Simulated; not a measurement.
# C6H2O2S2: geometry at several levels

Aim: geometry at several levels, for C6H2O2S2, with the cost of each level.

Method: the levels named in each step.

**The experiment to reproduce.**

From “The most stable isomer of H2C4-(OCS)2 van der Waals complex: Theory and experiment agree on a structure with C2 symmetry”, 2019, arxiv:1907.05822, for the gas of C6H2O2S2: rotational constant 856.51 ± 0.12 MHz.

The runs below are set against these values where they give the same quantity.

### 1 The structure to begin with

Bond lengths: C1–C2 1.204 Å, C2–C3 1.361 Å, C3–C4 1.204 Å, O5–C6 1.155 Å, C6–S7 1.537 Å, O8–C9 1.154 Å, C9–S10 1.537 Å, C1–H11 1.048 Å, C4–H12 1.048 Å. Angles: C1–C2–C3 179.4°, C2–C1–H11 179.8°, C2–C3–C4 179.4°, C3–C4–H12 179.5°, O5–C6–S7 179.3°, O8–C9–S10 179.0°.

Coordinates:

```xyz
12

C    -0.6719    0.6935    2.2303
C    -0.7896   -0.3484    1.6384
C    -0.9156   -1.5199    0.9582
C    -1.0244   -2.5504    0.3456
O     0.0469    0.5417   -1.5416
C    -1.1008    0.6346   -1.4503
S    -2.6285    0.7664   -1.3453
O     1.9523    1.6997    0.6117
C     2.1979    0.5884    0.4187
S     2.5471   -0.8892    0.1775
H    -0.5690    1.5991    2.7483
H    -1.1173   -3.4524   -0.1804
```

### 2 A rough first relaxation, PBE-D4/def2-SVP

Contents of input.yaml:

```yaml
crystal:
  periodic: [false, false, false]
  atoms:
    - { symbol: C, position_ang: [-0.67188, 0.69347, 2.23027] }
    - { symbol: C, position_ang: [-0.78957, -0.34836, 1.63843] }
    - { symbol: C, position_ang: [-0.91556, -1.51992, 0.95824] }
    - { symbol: C, position_ang: [-1.02441, -2.55042, 0.34556] }
    - { symbol: O, position_ang: [0.0469, 0.54174, -1.54161] }
    - { symbol: C, position_ang: [-1.10079, 0.6346, -1.45031] }
    - { symbol: S, position_ang: [-2.62846, 0.76641, -1.34532] }
    - { symbol: O, position_ang: [1.95226, 1.69967, 0.61174] }
    - { symbol: C, position_ang: [2.1979, 0.58835, 0.41871] }
    - { symbol: S, position_ang: [2.54708, -0.88925, 0.1775] }
    - { symbol: H, position_ang: [-0.56898, 1.59911, 2.74826] }
    - { symbol: H, position_ang: [-1.11728, -3.45241, -0.18039] }
basis:
  gaussian: { orbitals: def2-SVP }
hamiltonian:
  xc: pbe
  dispersion: d4
relax:
  f_tol: 0.03
  max_steps: 200
```

On the command line:

```
dft run input.yaml --threads 4 --pin off --max-ram 10240MiB --backend cpu --events-out ev --progress --plain --runs-dir out
```

What it wrote, shortened:

```text
Warning: RAYON_NUM_THREADS=4 ignored (pool sized by the plan → 4); use --threads N
[...]
Functional definition: PBE
[...]
1760 factors; their error is unknown
[...]
mean field -31980.41683116 eV, -1175.2586414402 hartree, gradient 1.7e-5 eV, S^2 0.000000; 0 other end points of the search recorded, 0 dependent functions left out
[...]
reference -31980.41686467 eV, -1175.2586426714 hartree; 43, 43 occupied and 115, 115 virtual orbitals, 1760 factors
relax step   1: F+E_penalty+E_count = -31980.82948126 eV  Δ(F+E_penalty+E_count) = +0.000e0 eV  max|allowed force component| = 2.143e0 eV/Å  Δτ_max = 0.0000 Å  (35 SCF iters, accepted)
[...]
relax step   7: F+E_penalty+E_count = -31981.08321517 eV  Δ(F+E_penalty+E_count) = -2.012e-4 eV  max|allowed force component| = 5.159e-2 eV/Å  Δτ_max = 0.0316 Å  (33 SCF iters, accepted)
[...]
relax step   8: F+E_penalty+E_count = -31981.08340382 eV  Δ(F+E_penalty+E_count) = -1.887e-4 eV  max|allowed force component| = 2.699e-2 eV/Å  Δτ_max = 0.0417 Å  (33 SCF iters, accepted)
1760 factors; their error is unknown
[...]
mean field -31980.71123579 eV, -1175.2694606107 hartree, gradient 2.5e-5 eV, S^2 0.000000; 1 other end points of the search recorded, 0 dependent functions left out
[...]
reference -31980.71127014 eV, -1175.2694618730 hartree; 43, 43 occupied and 115, 115 virtual orbitals, 1760 factors
Total energy: -31981.08343817 eV, -1175.2831387958 hartree
Atom 0 at    -0.663545     0.632482     2.216639 Å, force    -0.012945    -0.018783    -0.000948 eV/Å
Atom 1 at    -0.811009    -0.458837     1.668379 Å, force     0.009001     0.002326    -0.002451 eV/Å
Atom 2 at    -0.975199    -1.663572     1.039246 Å, force    -0.002391    -0.005024    -0.008053 eV/Å
Atom 3 at    -1.122959    -2.739066     0.460873 Å, force     0.003411     0.018773     0.014911 eV/Å
Atom 4 at     0.069901     0.711637    -1.777046 Å, force     0.025070    -0.000076    -0.002626 eV/Å
Atom 5 at    -1.086741     0.787095    -1.595220 Å, force    -0.026991     0.002438     0.001492 eV/Å
Atom 6 at    -2.638676     0.890003    -1.357930 Å, force     0.000360    -0.001094    -0.000574 eV/Å
Atom 7 at     1.986167     1.805741     0.687648 Å, force    -0.002131     0.001941    -0.000173 eV/Å
Atom 8 at     2.275432     0.691320     0.458950 Å, force     0.008991    -0.013096    -0.001126 eV/Å
Atom 9 at     2.673391    -0.801084     0.160863 Å, force    -0.005262     0.009972     0.001260 eV/Å
Atom 10 at    -0.527699     1.593211     2.693061 Å, force     0.004132     0.006810     0.000525 eV/Å
Atom 11 at    -1.251852    -3.685939    -0.044384 Å, force    -0.001245    -0.004187    -0.002238 eV/Å
Dipole moment:    -0.110200    -0.124013    -0.009560 e Å
```

Run time: 7 s. Hardware: 4 threads of AMD EPYC 9R45 (Zen 5), shared host; peak memory 0.25 GiB.

Step by step:

| step | E - E(step 1) (eV) | largest force component (eV/Å) |
| --- | --- | --- |
| 1 | 0.0000 | 2.1426 |
| 2 | -0.2348 | 0.8438 |
| 3 | -0.2483 | 0.4955 |
| 4 | -0.2525 | 0.1194 |
| 5 | -0.2532 | 0.0335 |
| 6 | -0.2535 | 0.0388 |
| 7 | -0.2537 | 0.0516 |
| 8 | -0.2539 | 0.0270 |

Step 1 is the start.

Before: Bond lengths: C1–C2 1.204 Å, C2–C3 1.361 Å, C3–C4 1.204 Å, O5–C6 1.155 Å, C6–S7 1.537 Å, O8–C9 1.154 Å, C9–S10 1.537 Å, C1–H11 1.048 Å, C4–H12 1.048 Å. Angles: C1–C2–C3 179.4°, C2–C1–H11 179.8°, C2–C3–C4 179.4°, C3–C4–H12 179.5°, O5–C6–S7 179.3°, O8–C9–S10 179.0°.

After: Bond lengths: C1–C2 1.230 Å, C2–C3 1.369 Å, C3–C4 1.230 Å, O5–C6 1.173 Å, C6–S7 1.573 Å, O8–C9 1.174 Å, C9–S10 1.573 Å, C1–H11 1.081 Å, C4–H12 1.081 Å. Angles: C1–C2–C3 179.1°, C2–C1–H11 179.6°, C2–C3–C4 179.3°, C3–C4–H12 179.8°, O5–C6–S7 179.8°, O8–C9–S10 179.5°.

### 3 Relaxation, r2SCAN-D4/def2-TZVP

Contents of input.yaml:

```yaml
crystal:
  periodic: [false, false, false]
  atoms:
    - { symbol: C, position_ang: [-0.66354457, 0.63248183, 2.2166393] }
    - { symbol: C, position_ang: [-0.81100941, -0.45883694, 1.66837929] }
    - { symbol: C, position_ang: [-0.97519922, -1.6635725, 1.03924559] }
    - { symbol: C, position_ang: [-1.12295855, -2.73906575, 0.46087269] }
    - { symbol: O, position_ang: [0.06990059, 0.71163692, -1.77704587] }
    - { symbol: C, position_ang: [-1.08674092, 0.78709533, -1.59521989] }
    - { symbol: S, position_ang: [-2.63867577, 0.89000309, -1.35792976] }
    - { symbol: O, position_ang: [1.9861666, 1.80574076, 0.68764832] }
    - { symbol: C, position_ang: [2.27543185, 0.69131961, 0.45894987] }
    - { symbol: S, position_ang: [2.67339086, -0.80108418, 0.16086265] }
    - { symbol: H, position_ang: [-0.52769929, 1.59321074, 2.69306146] }
    - { symbol: H, position_ang: [-1.25185217, -3.68593893, -0.04438366] }
basis:
  gaussian: { orbitals: def2-TZVP }
hamiltonian:
  xc: r2scan
  dispersion: d4
relax:
  f_tol: 0.002
  max_steps: 150
```

On the command line:

```
dft run input.yaml --threads 4 --pin off --max-ram 10240MiB --backend cpu --events-out ev --progress --plain --runs-dir out
```

What it wrote, shortened:

```text
Warning: RAYON_NUM_THREADS=4 ignored (pool sized by the plan → 4); use --threads N
[...]
Functional definition: r2SCAN
[...]
1992 factors; their error is unknown
[...]
mean field -32013.88115127 eV, -1176.4884325210 hartree, gradient 5.3e-5 eV, S^2 0.000000; 0 other end points of the search recorded, 0 dependent functions left out
[...]
reference -32013.88116476 eV, -1176.4884330168 hartree; 43, 43 occupied and 291, 291 virtual orbitals, 1992 factors
relax step   1: F+E_penalty+E_count = -32013.99768176 eV  Δ(F+E_penalty+E_count) = +0.000e0 eV  max|allowed force component| = 1.413e0 eV/Å  Δτ_max = 0.0000 Å  (40 SCF iters, accepted)
[...]
relax step   5: F+E_penalty+E_count = -32014.09646201 eV  Δ(F+E_penalty+E_count) = -3.539e-4 eV  max|allowed force component| = 2.849e-2 eV/Å  Δτ_max = 0.0249 Å  (40 SCF iters, accepted)
[...]
Atom 2 at    -0.977046    -1.652856     1.009795 Å, force     0.000300     0.000129     0.000015 eV/Å
Atom 3 at    -1.133369    -2.703231     0.431189 Å, force    -0.000192    -0.000029    -0.000329 eV/Å
Atom 4 at    -0.029853     0.541551    -1.648199 Å, force    -0.000379    -0.000069    -0.000002 eV/Å
Atom 5 at    -1.168230     0.740778    -1.558212 Å, force     0.001732    -0.000106    -0.000019 eV/Å
Atom 6 at    -2.698317     1.009700    -1.444867 Å, force    -0.001305     0.000129     0.000043 eV/Å
Atom 7 at     1.999645     1.823641     0.593628 Å, force    -0.000117     0.000161    -0.000057 eV/Å
Atom 8 at     2.342586     0.722719     0.470079 Å, force    -0.000049     0.000286     0.000141 eV/Å
Atom 9 at     2.811571    -0.753161     0.309873 Å, force     0.000069    -0.000430    -0.000099 eV/Å
Atom 10 at    -0.501698     1.534486     2.678040 Å, force    -0.000219    -0.000010     0.000065 eV/Å
Atom 11 at    -1.270171    -3.627839    -0.075871 Å, force     0.000064    -0.000066     0.000153 eV/Å
Dipole moment:    -0.128884    -0.144874     0.002377 e Å
```

Run time: 53 s. Hardware: 4 threads of AMD EPYC 9R45 (Zen 5), shared host; peak memory 0.69 GiB.

Relaxation path:

| step | E - E(step 1) (eV) | largest force component (eV/Å) |
| --- | --- | --- |
| 1 | 0.0000 | 1.4126 |
| 2 | -0.0897 | 0.4489 |
| 3 | -0.0961 | 0.2448 |
| 4 | -0.0984 | 0.1130 |
| 5 | -0.0988 | 0.0285 |
| 6 | -0.0988 | 0.0112 |
| 7 | -0.0989 | 0.0143 |
| 8 | -0.0989 | 0.0218 |
| 9 | -0.0990 | 0.0358 |
| 10 | -0.0990 | 0.0324 |
| 11 | -0.0990 | 0.0228 |
| 12 | -0.0990 | 0.0207 |
| 13 | -0.0990 | 0.0142 |
| 14 | -0.0990 | 0.0080 |
| 15 | -0.0990 | 0.0024 |
| 16 | -0.0990 | 0.0017 |

Step 1 is the start.

Before: Bond lengths: C1–C2 1.230 Å, C2–C3 1.369 Å, C3–C4 1.230 Å, O5–C6 1.173 Å, C6–S7 1.573 Å, O8–C9 1.174 Å, C9–S10 1.573 Å, C1–H11 1.081 Å, C4–H12 1.081 Å. Angles: C1–C2–C3 179.1°, C2–C1–H11 179.6°, C2–C3–C4 179.3°, C3–C4–H12 179.8°, O5–C6–S7 179.8°, O8–C9–S10 179.5°.

After: Bond lengths: C1–C2 1.210 Å, C2–C3 1.356 Å, C3–C4 1.209 Å, O5–C6 1.159 Å, C6–S7 1.558 Å, O8–C9 1.160 Å, C9–S10 1.557 Å, C1–H11 1.064 Å, C4–H12 1.063 Å. Angles: C1–C2–C3 179.3°, C2–C1–H11 179.3°, C2–C3–C4 179.4°, C3–C4–H12 179.9°, O5–C6–S7 179.7°, O8–C9–S10 179.6°.

[end of part 1 of 2]
